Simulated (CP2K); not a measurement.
# PBE0/cc-pVTZ run of AsH3 (arsine), part 2 of 2

CP2K 2026.2. Earlier steps stand in the parts before.

**3. The triplet at the same level**

File mol.inp:

```
&GLOBAL
 PROJECT mol
 RUN_TYPE ENERGY
 PRINT_LEVEL MEDIUM
&END GLOBAL

&FORCE_EVAL
 METHOD Quickstep
 &DFT
  BASIS_SET_FILE_NAME ./cc_pvtz.basis
  POTENTIAL_FILE_NAME POTENTIAL
  CHARGE 0
  MULTIPLICITY 3
  LSD T
  &QS
   METHOD GAPW
   EPS_DEFAULT 1.0E-10
  &END QS
  &MGRID
   CUTOFF 280
   REL_CUTOFF 50
   NGRIDS 4
  &END MGRID
  &POISSON
   PERIODIC NONE
   POISSON_SOLVER MULTIPOLE
  &END POISSON
  &SCF
   SCF_GUESS ATOMIC
   EPS_SCF 1.0E-06
   MAX_SCF 40
   &OT ON
    MINIMIZER CG
    PRECONDITIONER FULL_ALL
   &END OT
   &OUTER_SCF
    EPS_SCF 1.0E-06
    MAX_SCF 5
   &END OUTER_SCF
  &END SCF
  &XC
   &XC_FUNCTIONAL
    &HYB_GGA_XC_PBEH
    &END HYB_GGA_XC_PBEH
   &END XC_FUNCTIONAL
   &HF
    FRACTION 0.25
    &SCREENING
     EPS_SCHWARZ 1.0E-10
     SCREEN_ON_INITIAL_P F
    &END SCREENING
    &INTERACTION_POTENTIAL
     POTENTIAL_TYPE COULOMB
    &END INTERACTION_POTENTIAL
    &MEMORY
     MAX_MEMORY 1050
    &END MEMORY
   &END HF
  &END XC
  &PRINT
   &MOMENTS
    PERIODIC F
    REFERENCE COM
    MAX_MOMENT 1
   &END MOMENTS
   &MO_CUBES
    NLUMO 5
    NHOMO -1
    WRITE_CUBE F
   &END MO_CUBES
   &LOWDIN ON
   &END LOWDIN
   &HIRSHFELD OFF
   &END HIRSHFELD
   &MO_MOLDEN ON
    NDIGITS 8
    NLUMO 5
   &END MO_MOLDEN
  &END PRINT
 &END DFT
 &SUBSYS
  &CELL
   ABC [angstrom] 9 8.3 8.8
   PERIODIC NONE
  &END CELL
  &COORD
   As    -0.215800     0.487600    -0.346000
   H      0.349900     0.630300     1.059400
   H     -1.068000    -0.705500     0.061100
   H      0.933900    -0.412500    -0.774500
  &END COORD
  &TOPOLOGY
   &CENTER_COORDINATES
   &END CENTER_COORDINATES
  &END TOPOLOGY
  &KIND As
   BASIS_SET cc-pVTZ
   POTENTIAL ALL
   LEBEDEV_GRID 194
   RADIAL_GRID 100
  &END KIND
  &KIND H
   BASIS_SET cc-pVTZ
   POTENTIAL ALL
   LEBEDEV_GRID 194
   RADIAL_GRID 100
  &END KIND
 &END SUBSYS
&END FORCE_EVAL
```

The run is started by

```sh
OMP_NUM_THREADS=1 cp2k.psmp -i mol.inp -o mol.out
```

Log:

```text
CP2K| version string:                                       CP2K version 2026.2
 CP2K| Input file name                                                   mol.inp

 GLOBAL| Basis set file name                                     ./cc_pvtz.basis
 GLOBAL| Potential file name                                           POTENTIAL
 GLOBAL| Coordinate file name                                      __STD_INPUT__
 GLOBAL| Method name                                                        CP2K
 GLOBAL| Project name                                                        mol
 GLOBAL| Run type                                                         ENERGY
 GLOBAL| FFT library                                                       FFTW3
 GLOBAL| Diagonalization library                                       ScaLAPACK
 GLOBAL| Global print level                                               MEDIUM
 GLOBAL| Total number of message passing processes                             1
 GLOBAL| Number of threads for this process                                    1
 GLOBAL| CPU model name                                                  UNKNOWN

 CELL| Volume [angstrom^3]:                                           657.360000
 CELL| Vector a [angstrom]:       9.000     0.000     0.000   |a| =     9.000000
 CELL| Vector b [angstrom]:       0.000     8.300     0.000   |b| =     8.300000
 CELL| Vector c [angstrom]:       0.000     0.000     8.800   |c| =     8.800000
 CELL| Angle (b,c), alpha [degree]:                                    90.000000
 CELL| Angle (a,c), beta  [degree]:                                    90.000000
 CELL| Angle (a,b), gamma [degree]:                                    90.000000
 CELL| Numerically orthorhombic:                                             YES
 CELL| Periodicity                                                          NONE

 GENERATE|  Preliminary Number of Bonds generated:                             0
 GENERATE|  Achieved consistency in connectivity generation.

 PW_GRID| Information for grid number                                          1
 PW_GRID| Cutoff [a.u.]                                                     39.3
 PW_GRID| spherical cutoff:                                                   NO
 PW_GRID|   Bounds   1              0      49                Points:          50
 PW_GRID|   Bounds   2              0      49                Points:          50
 PW_GRID|   Bounds   3              0      49                Points:          50
 PW_GRID| Volume element (a.u.^3)  0.3549E-01     Volume (a.u.^3)      4436.0852
 PW_GRID| Grid span                                                    HALFSPACE

 DFT| Spin unrestricted (spin-polarized) Kohn-Sham calculation               UKS
 DFT| Multiplicity                                                             3
 DFT| Number of spin states                                                    2
 DFT| Charge                                                                   0
 DFT| Self-interaction correction (SIC)                                       NO
 DFT| Cutoffs: density                                              1.000000E-10
 DFT|          gradient                                             1.000000E-10
 DFT|          tau                                                  1.000000E-10
 DFT|          cutoff_smoothing_range                               0.000000E+00
 DFT| XC density smoothing                                                  NONE
 DFT| XC derivatives                                                          PW

 FUNCTIONAL| HYB_GGA_XC_PBEH:
 FUNCTIONAL| {scale=1.000, spin-polarized}

[... 206 lines left out ...]
  Step     Update method      Time    Convergence         Total energy    Change
[... 5 lines left out ...]
 POWELL| Error in trust region
 POWELL| Error in trust region
 POWELL| Error in trust region
 POWELL| Error in trust region
 POWELL| Error in trust region
 POWELL| Error in trust region
[... 6 lines left out ...]
  Decoupling Energy:                                               0.0051631412
[... 7 lines left out ...]
  Decoupling Energy:                                               0.0057466152
[... 7 lines left out ...]
  Decoupling Energy:                                               0.0052034744
[... 7 lines left out ...]
  Decoupling Energy:                                               0.0023834434
[... 7 lines left out ...]
  Decoupling Energy:                                               0.0030130605
[... 7 lines left out ...]
  Decoupling Energy:                                               0.0017443462
[... 7 lines left out ...]
  Decoupling Energy:                                               0.0012536998
[... 7 lines left out ...]
  Decoupling Energy:                                               0.0006085970
[... 7 lines left out ...]
  Decoupling Energy:                                               0.0004490776
[... 7 lines left out ...]
  Decoupling Energy:                                               0.0004588466
[... 7 lines left out ...]
  Decoupling Energy:                                               0.0004561537
[... 7 lines left out ...]
  Decoupling Energy:                                               0.0004674657
[... 7 lines left out ...]
  Decoupling Energy:                                               0.0004671595
[... 7 lines left out ...]
  Decoupling Energy:                                               0.0004654958
[... 7 lines left out ...]
  Decoupling Energy:                                               0.0004699542
[... 7 lines left out ...]
  Decoupling Energy:                                               0.0004691577
[... 7 lines left out ...]
  Decoupling Energy:                                               0.0004667723
[... 7 lines left out ...]
  Decoupling Energy:                                               0.0004680101
[... 7 lines left out ...]
  Decoupling Energy:                                               0.0004671003
[... 19 lines left out ...]
  Core Hamiltonian energy:                                  -1811.46853803119643
[... 7 lines left out ...]
  Total energy:                                             -2237.05467253060124
[... 16 lines left out ...]
  Decoupling Energy:                                               0.0003917943
[... 7 lines left out ...]
  Decoupling Energy:                                               0.0003227154
[... 7 lines left out ...]
  Decoupling Energy:                                               0.0003258608
[... 7 lines left out ...]
  Decoupling Energy:                                               0.0003427032
[... 7 lines left out ...]
  Decoupling Energy:                                               0.0003455886
[... 7 lines left out ...]
  Decoupling Energy:                                               0.0003429695
[... 7 lines left out ...]
  Decoupling Energy:                                               0.0003428757
[... 7 lines left out ...]
  Decoupling Energy:                                               0.0003428265
[... 8 lines left out ...]
  *** SCF run converged in    17 steps ***
[... 13 lines left out ...]
  Hartree-Fock Exchange energy:                               -20.60327531364453
[... 4 lines left out ...]
  Total energy:                                             -2237.21144123732756

  outer SCF iter =    2 RMS gradient =   0.99E-06 energy =      -2237.2114412373
  outer SCF loop converged in   2 iterations or  112 steps

  Using OT eigensolver for additional unoccupied orbitals spin            1
  Lowest Eigenvalues of the unoccupied subspace spin            1
 -----------------------------------------------------
 WARNING : did not converge in ot_eigensolver
 number of iterations          299  exceeded maximum
 current gradient / target gradient   8.4035371900309164E-005  /    1.0000000000000001E-005
      -0.01202923      0.02035267      0.17194775      0.17288548
       0.17698950

  Using OT eigensolver for additional unoccupied orbitals spin            2
  Lowest Eigenvalues of the unoccupied subspace spin            2
 -----------------------------------------------------
 WARNING : did not converge in ot_eigensolver
 number of iterations          299  exceeded maximum
 current gradient / target gradient   9.2929247625730214E-005  /    1.0000000000000001E-005
      -0.20176099      0.02062218      0.03706703      0.05398453
       0.18320639

 MO_MOLDEN| Writing      5 unoccupied orbitals to molden file

  Integrated spin density:                                          2.0000003203
  Integrated absolute spin density:                                 2.0355526771
  Ideal and single determinant S**2 :                    2.000000       2.006021

 !-----------------------------------------------------------------------------!
                     Mulliken Population Analysis

 #  Atom  Element  Kind  Atomic population (alpha,beta) Net charge  Spin moment
       1     As       1        17.196220    15.751348     0.052431     1.444872
       2     H        2         0.745463     0.335290    -0.080754     0.410173
       3     H        2         0.524788     0.458628     0.016583     0.066160
       4     H        2         0.533528     0.454733     0.011739     0.078795
 # Total charge and spin       19.000000    17.000000     0.000000     2.000000

 !-----------------------------------------------------------------------------!

 LOWDIN POPULATION ANALYSIS

 #  Atom  Element  Kind  Atomic population (alpha,beta) Net charge  Spin moment
       1     As       1        16.913163    15.407096     0.679740     1.506067
       2     H        2         0.801923     0.481370    -0.283293     0.320552
       3     H        2         0.639239     0.556818    -0.196057     0.082420
       4     H        2         0.645675     0.554715    -0.200390     0.090960
 # Total charge and spin       19.000000    17.000000     0.000000     2.000000

 ELECTRIC/MAGNETIC MOMENTS
  Reference Point [Bohr]              8.24376461      8.78718379      7.42557868
  Charges
    Electronic=    -36.00000000    Core=    36.00000000    Total=     0.00000000
  Dipoles are based on the traditional operator.
  Dipole moment [Debye]
    X= -0.3639856E-01 Y= -0.3405167E-01 Z= -0.7200999E-01  Total=      0.0875775

  Eigenvalues of the occupied subspace spin            1
 ---------------------------------------------
    -426.27879034    -54.02773046    -48.27603745    -48.27389614
     -48.27268941     -7.11152268     -5.15588195     -5.14989081
      -5.14519116     -1.71657012     -1.71646437     -1.71358659
      -1.70748543     -1.70689237     -0.69416718     -0.40868004
      -0.40581555     -0.36446064     -0.08224488
 Fermi Energy [eV] :   -2.237997

  Eigenvalues of the occupied subspace spin            2
 ---------------------------------------------
    -426.27651679    -54.02611787    -48.27293861    -48.27267032
     -48.27021333     -7.10695196     -5.14829964     -5.14771338
      -5.14040088     -1.71176244     -1.71071008     -1.70569099
      -1.70439916     -1.70253996     -0.65107972     -0.38549830
      -0.36402334
 Fermi Energy [eV] :   -9.905579

  Using OT eigensolver for additional unoccupied orbitals spin            1
  Lowest Eigenvalues of the unoccupied subspace spin            1
 -----------------------------------------------------
 WARNING : did not converge in ot_eigensolver
 number of iterations          299  exceeded maximum
 current gradient / target gradient   8.4035370974135055E-005  /    1.0000000000000001E-005
      -0.01202923      0.02035267      0.17194775      0.17288548
       0.17698950

  Using OT eigensolver for additional unoccupied orbitals spin            2
  Lowest Eigenvalues of the unoccupied subspace spin            2
 -----------------------------------------------------
 WARNING : did not converge in ot_eigensolver
 number of iterations          299  exceeded maximum
 current gradient / target gradient   9.2929246204738038E-005  /    1.0000000000000001E-005
      -0.20176099      0.02062218      0.03706703      0.05398453
       0.18320639

 HOMO - LUMO gap [eV] :    1.910665
 HOMO - LUMO gap [eV] :    4.415383

 ENERGY| Total FORCE_EVAL ( QS ) energy [hartree]          -2237.211441237327563

 MEMORY| Estimated peak process memory [MiB]                                 606

 -------------------------------------------------------------------------------
 ----                             MULTIGRID INFO                            ----
 -------------------------------------------------------------------------------
 count for grid        1:         203165          cutoff [a.u.]          140.00
 count for grid        2:           9896          cutoff [a.u.]           46.67
 count for grid        3:           4993          cutoff [a.u.]           15.56
 count for grid        4:            868          cutoff [a.u.]            5.19
 total gridlevel count  :         218922

 -------------------------------------------------------------------------------
 -                                                                             -
 -                                T I M I N G                                  -
 -                                                                             -
 -------------------------------------------------------------------------------
 SUBROUTINE                       CALLS  ASD         SELF TIME        TOTAL TIME
                                MAXIMUM       AVERAGE  MAXIMUM  AVERAGE  MAXIMUM
 CP2K                                 1  1.0    0.013    0.013  278.052  278.052
 qs_energies                          1  2.0    0.000    0.000  277.787  277.787
 scf_env_do_scf                       1  3.0    0.000    0.000  272.464  272.464
 qs_ks_update_qs_env                114  5.0    0.001    0.001  254.753  254.753
 rebuild_ks_matrix                  112  6.0    0.000    0.000  254.744  254.744
 qs_ks_build_kohn_sham_matrix       112  7.0    0.016    0.016  254.744  254.744
 scf_env_do_scf_inner_loop          112  4.0    0.009    0.009  169.588  169.588
 hfx_ks_matrix                      112  8.0    0.002    0.002  107.478  107.478
 integrate_four_center              112  9.0    0.024    0.024  107.465  107.465
 integrate_four_center_main         112 10.0    0.012    0.012  104.952  104.952
 integrate_four_center_bin          112 11.0  104.940  104.940  104.940  104.940
 init_scf_loop                        2  4.0    0.000    0.000  102.876  102.876
 qs_vxc_create                      112  8.0    0.002    0.002   80.410   80.410
 xc_rho_set_and_dset_create         112 10.0    0.687    0.687   66.958   66.958
 xc_functional_eval                1008 10.1    0.007    0.007   63.143   63.143
 -------------------------------------------------------------------------------

 -------------------------------------------------------------------------------
```

It took 4.6 min on 1 thread of Arm Neoverse V1, shared host; peak memory 0.59 GiB.

**4. Summary of results**

The summary covers parts 1 to 2.

At PBE0/cc-pVTZ:

```
                                        quantity           value
                           singlet: total energy  -2237.42754 Eh
                          singlet: dipole moment          0.42 D
                            singlet: HOMO energy        -7.80 eV
                            singlet: LUMO energy         0.61 eV
                          singlet: HOMO–LUMO gap         8.41 eV
                           triplet: total energy  -2237.21144 Eh
                          triplet: dipole moment          0.09 D
     triplet: HOMO energy (highest over α and β)        -2.24 eV
                                   triplet: ⟨S²⟩           2.006
vertical energy of the triplet above the singlet        5.880 eV
```

At this shape the triplet lies 5.88 eV (567 kJ/mol) above the singlet. At PBE0/cc-pVTZ: The measured dipole moment is 0.20 D (NIST CCCBDB); the computed value is 0.22 D (111 %) too high.
